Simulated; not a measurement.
# CH5Cl2GaSe: a spread of methods and bases, part 2 of 2

Gaussian basis; the settings change from run to run.

### 9 B97/aug-cc-pVDZ

This run has unrestricted orbitals.

File in.yaml:

```yaml
crystal:
  periodic: [false, false, false]
  atoms:
    - {symbol: C, position_ang: [-1.385202, -0.650833, -0.018398]}
    - {symbol: Ga, position_ang: [0.549053, -0.797762, -0.260388]}
    - {symbol: Cl, position_ang: [1.764811, -1.787774, 1.243961]}
    - {symbol: Cl, position_ang: [1.392627, -0.900470, -2.260013]}
    - {symbol: Se, position_ang: [1.576392, 1.644872, 0.251883]}
    - {symbol: H, position_ang: [-1.844340, -1.621527, -0.215359]}
    - {symbol: H, position_ang: [-1.623184, -0.358021, 1.004929]}
    - {symbol: H, position_ang: [-1.804812, 0.076655, -0.714304]}
    - {symbol: H, position_ang: [0.844486, 1.908607, 1.499241]}
    - {symbol: H, position_ang: [0.613169, 2.434953, -0.528651]}
basis:
  gaussian: {orbitals: aug-cc-pVDZ}
magnetization: {spin_polarized: true, initial_magnetization: 0}
hamiltonian: {xc: {name: B97}}
output: {forces: true}
```

Command:

```
$ dft run in.yaml --threads 4 --pin off --events-out ev --progress --plain --max-ram 11315MiB
```

The program printed:

```text
Functional definition: B97
  name "B97"
  cite "Becke, J. Chem. Phys. 107, 8554 (1997) doi:10.1063/1.475007"
  parameter cx = 0.1943
  parameter cx0 = 0.8094
  parameter cx1 = 0.5073
  parameter cx2 = 0.7481
  parameter css0 = 0.1737
  parameter css1 = 2.3487
  parameter css2 = -2.4868
  parameter cos0 = 0.9454
  parameter cos1 = 0.7471
  parameter cos2 = -4.5961
  exchange = spin_sum(e_x_unif_s*poly(b97_u_x, cx0, cx1, cx2)) + cx*exact_x
  correlation = spin_sum(e_c_pw_same_spin*poly(b97_u_same, css0, css1, css2))
      + integral(e_c_pw_opposite_spin*poly(b97_u_opposite, cos0, cos1, cos2))
2006 factors; integrals over basis functions are off by at most 1.1e-3 eV
mean field evaluation 1: about -143876.2231 eV, gradient 4.1e1 eV
mean field evaluation 2: about -143870.0283 eV, gradient 4.9e1 eV
mean field evaluation 4: about -143884.6681 eV, gradient 2.9e0 eV
mean field evaluation 8: about -143884.7300 eV, gradient 1.7e-1 eV
mean field evaluation 16: about -143884.7302 eV, gradient 5.4e-5 eV
mean field -143884.73020426 eV, -5287.6663064336 hartree, gradient 5.4e-5 eV, S^2 0.000000; 0 other end points of the search recorded, 0 dependent functions left out
the calculation of the forces begins
reference -143884.73025550 eV, -5287.6663083165 hartree; 55, 55 occupied and 139, 139 virtual orbitals, 2006 factors
Total energy: -143884.73025550 eV, -5287.6663083165 hartree
Atom 0 at    -1.385202    -0.650833    -0.018398 Å, force     0.073613     0.000496    -0.007478 eV/Å
Atom 1 at     0.549053    -0.797762    -0.260388 Å, force    -0.289714     0.083826     0.051707 eV/Å
Atom 2 at     1.764811    -1.787774     1.243961 Å, force     0.287711    -0.248925     0.358939 eV/Å
Atom 3 at     1.392627    -0.900470    -2.260013 Å, force     0.198345    -0.035556    -0.482695 eV/Å
Atom 4 at     1.576392     1.644872     0.251883 Å, force     0.298002     0.029856    -0.026140 eV/Å
Atom 5 at    -1.844340    -1.621527    -0.215359 Å, force    -0.140851    -0.269072    -0.053098 eV/Å
Atom 6 at    -1.623184    -0.358021     1.004929 Å, force    -0.075025     0.077506     0.284789 eV/Å
Atom 7 at    -1.804812     0.076655    -0.714304 Å, force    -0.125781     0.198550    -0.193607 eV/Å
Atom 8 at     0.844486     1.908607     1.499241 Å, force    -0.096635     0.043385     0.181226 eV/Å
Atom 9 at     0.613169     2.434953    -0.528651 Å, force    -0.129665     0.119935    -0.113644 eV/Å
Dipole moment:    -0.440325     0.934742     0.285807 e Å
```

It took 28 s on 4 threads of Arm Neoverse V2, shared host; peak memory 1.3 GiB.

Largest force 0.523 eV/Å, dipole 5.15 D, ⟨S²⟩ 0.000.

### 10 B3LYP/cc-pVTZ

Options: finite nuclei, D3(BJ) dispersion.

Edit in.yaml of step 9 so:

```diff
@@ -14,5 +14,4 @@
 basis:
-  gaussian: {orbitals: aug-cc-pVDZ}
-magnetization: {spin_polarized: true, initial_magnetization: 0}
-hamiltonian: {xc: {name: B97}}
+  gaussian: {orbitals: cc-pVTZ, nuclear_model: gaussian}
+hamiltonian: {xc: {name: B3LYP}, dispersion: d3bj}
 output: {forces: true}
```

Same command.

The program printed:

```text
Functional definition: B3LYP
  name "B3LYP"
  cite "Stephens, Devlin, Chabalowski & Frisch, J. Phys. Chem. 98, 11623 (1994) doi:10.1021/j100096a001"
  cite "Becke, Phys. Rev. A 38, 3098 (1988) doi:10.1103/PhysRevA.38.3098"
  cite "Lee, Yang & Parr, Phys. Rev. B 37, 785 (1988) doi:10.1103/PhysRevB.37.785"
  cite "Vosko, Wilk & Nusair, Can. J. Phys. 58, 1200 (1980) doi:10.1139/p80-159"
  parameter a0 = 0.2
  parameter ax = 0.72
  parameter ac = 0.81
  exchange = (1 - a0 - ax)*slater_x + ax*b88_x + a0*exact_x
  correlation = (1 - ac)*vwn_rpa_c + ac*lyp_c
1843 factors; their error is unknown
mean field evaluation 1: about -143892.9839 eV, gradient 6.2e1 eV
mean field evaluation 2: about -143886.4509 eV, gradient 7.5e1 eV
mean field evaluation 4: about -143901.0641 eV, gradient 4.1e0 eV
mean field evaluation 8: about -143901.1020 eV, gradient 5.0e-2 eV
mean field evaluation 16: about -143901.6465 eV, gradient 4.4e-5 eV
mean field -143901.64645802 eV, -5288.2879672929 hartree, gradient 4.4e-5 eV, S^2 0.000000; 0 other end points of the search recorded, 0 dependent functions left out
the calculation of the forces begins
reference -143901.64676586 eV, -5288.2879786061 hartree; 55, 55 occupied and 199, 199 virtual orbitals, 1843 factors
Total energy: -143902.20322741 eV, -5288.3084281907 hartree
Atom 0 at    -1.385202    -0.650833    -0.018398 Å, force    -0.239444     0.013165     0.028621 eV/Å
Atom 1 at     0.549053    -0.797762    -0.260388 Å, force    -0.131689     0.001119     0.013851 eV/Å
Atom 2 at     1.764811    -1.787774     1.243961 Å, force     0.155663    -0.141266     0.201808 eV/Å
Atom 3 at     1.392627    -0.900470    -2.260013 Å, force     0.105459    -0.021345    -0.270611 eV/Å
Atom 4 at     1.576392     1.644872     0.251883 Å, force     0.106068     0.097607     0.013380 eV/Å
Atom 5 at    -1.844340    -1.621527    -0.215359 Å, force     0.024116     0.057820     0.012189 eV/Å
Atom 6 at    -1.623184    -0.358021     1.004929 Å, force     0.015098    -0.014743    -0.062961 eV/Å
Atom 7 at    -1.804812     0.076655    -0.714304 Å, force     0.026243    -0.041872     0.044552 eV/Å
Atom 8 at     0.844486     1.908607     1.499241 Å, force    -0.025826     0.012922     0.054836 eV/Å
Atom 9 at     0.613169     2.434953    -0.528651 Å, force    -0.035686     0.036594    -0.035665 eV/Å
Dipole moment:    -0.437547     0.929367     0.284110 e Å
```

Wall time 10 s (4 threads of Arm Neoverse V2, shared host); peak memory 1.1 GiB.

Largest force 0.291 eV/Å, dipole 5.12 D.

### 11 All runs side by side

| level | charge | multiplicity | geometry | functions | energy (eV) | time |
| --- | --- | --- | --- | --- | --- | --- |
| PBEsol/def2-SVPD | 0 | 1 | shaken | 193 | -143717.169 | 3.6 s |
| RPA/ANO-RCC-VTZP | 1 | 2 | scaled | 254 | -145150.819 | 4.9 min |
| PBE-QIDH/STO-3G | 0 | 3 | relaxed | 64 | -142226.943 | 25 s |
| PBE-QIDH/cc-pVTZ | 0 | 1 | relaxed | 254 | -143851.422 | 12 s |
| B2PLYP/cc-pVTZ-DK | 0 | 1 | relaxed | 254 | -145232.715 | 28 s |
| revPBE/6-31G* | 0 | 1 | relaxed | 133 | -143865.238 | 1.9 s |
| wB97X-V/6-31G* | 0 | 1 | relaxed | 133 | -143864.009 | 17 s |
| B97/aug-cc-pVDZ | 0 | 1 | relaxed | 194 | -143884.730 | 28 s |
| B3LYP/cc-pVTZ | 0 | 1 | relaxed | 254 | -143902.203 | 10 s |

### 12 Results

This closing draws on all 2 parts.

| quantity | value |
| --- | --- |
| runs | 9 |
| quickest | revPBE/6-31G*, 1.9 s |
| slowest | RPA/ANO-RCC-VTZP, 4.9 min |
| spread of total energies, same state and geometry | 1381.3 eV |
| dipole, same state and geometry | 5.09 to 5.70 D |

What this shows: RPA/ANO-RCC-VTZP took 151 times as long as revPBE/6-31G*. The jobs differ in tasks and options as well as level. The totals spread over 1381 eV; they can't be compared across methods or bases. Some of these runs are scalar-relativistic and others not, which shifts the totals of all-electron atoms past neon by several eV an atom and more; core potentials, where a basis has them, take the core out of the total altogether. At the PBE0-D4/def2-TZVP geometry and in the same state, the sound runs without point charges leave forces up to 0.66 eV/Å (revPBE/6-31G*), against 2.7 eV/Å where the atoms were moved. At that geometry and state the dipole changes by 12 % between the lowest and highest value.
